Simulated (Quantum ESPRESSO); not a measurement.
KLuO3:

```
Lu K O
1.0
     4.37563    0.00000    0.00000
     0.00000    4.37563    0.00000
     0.00000    0.00000    4.37563
Lu K O
1 1 3
Cartesian
  2.1878 2.1878 2.1878
  0.0000 0.0000 0.0000
  0.0000 2.1878 2.1878
  2.1878 0.0000 2.1878
  2.1878 2.1878 0.0000
```

The cell comes from a database or a generator and needn't be the stable form of this composition.

```yaml
Program: Quantum ESPRESSO 7.5
Task: single point
Functional: PBE
Potentials_or_basis: SSSP 1.3 efficiency PBE
Cutoff: 816 eV
Density_cutoff: 6531 eV
k_mesh: 6 × 6 × 6
Occupations: fermi-dirac, width 0.05 eV
Spin: no spin polarisation
```

On this cell: pressure -2.4 GPa; largest force zero by symmetry; band gap on the k mesh none (metal or under the smearing width).

The same run follows on a disturbed copy (atoms moved at random, drawn with an rms of 0.05 Å):

```
Lu K O
1.0
     4.37563    0.00000    0.00000
     0.00000    4.37563    0.00000
     0.00000    0.00000    4.37563
Lu K O
1 1 3
Direct
  0.51217 0.49782 0.48655
  0.00155 0.99806 0.01632
  0.00467 0.50037 0.50330
  0.48896 0.98477 0.50019
  0.49951 0.49844 0.01213
```

Q: What does the disturbed cell give?

A: The energy (extrapolated to zero smearing) moves by +20.7 meV/atom; pressure -1.7 GPa; largest force 1.444 eV/Å; band gap on the k mesh none (metal or under the smearing width).

Forces on the atoms (eV/Å):
```
Lu  -0.483 -0.455  1.283
K    0.075 -0.026 -0.153
O    0.176 -0.073 -0.044
O    0.147  0.616 -0.023
O    0.084 -0.062 -1.063
```

Stress tensor (GPa, compression positive):
```
-2.19 -0.09  0.09
-0.09 -2.01  0.05
 0.09  0.05 -0.92
```

Timing: of two timed runs behind this (PBE single point; inputs of 5 atoms), the shorter needed 1.8 min of wall time and the longer 5.1 min, on one thread of AMD EPYC 9R45 (Zen 5). Launch command: `OMP_NUM_THREADS=1 pw.x -in pw.in > pw.out`. The hosts were shared with other jobs.
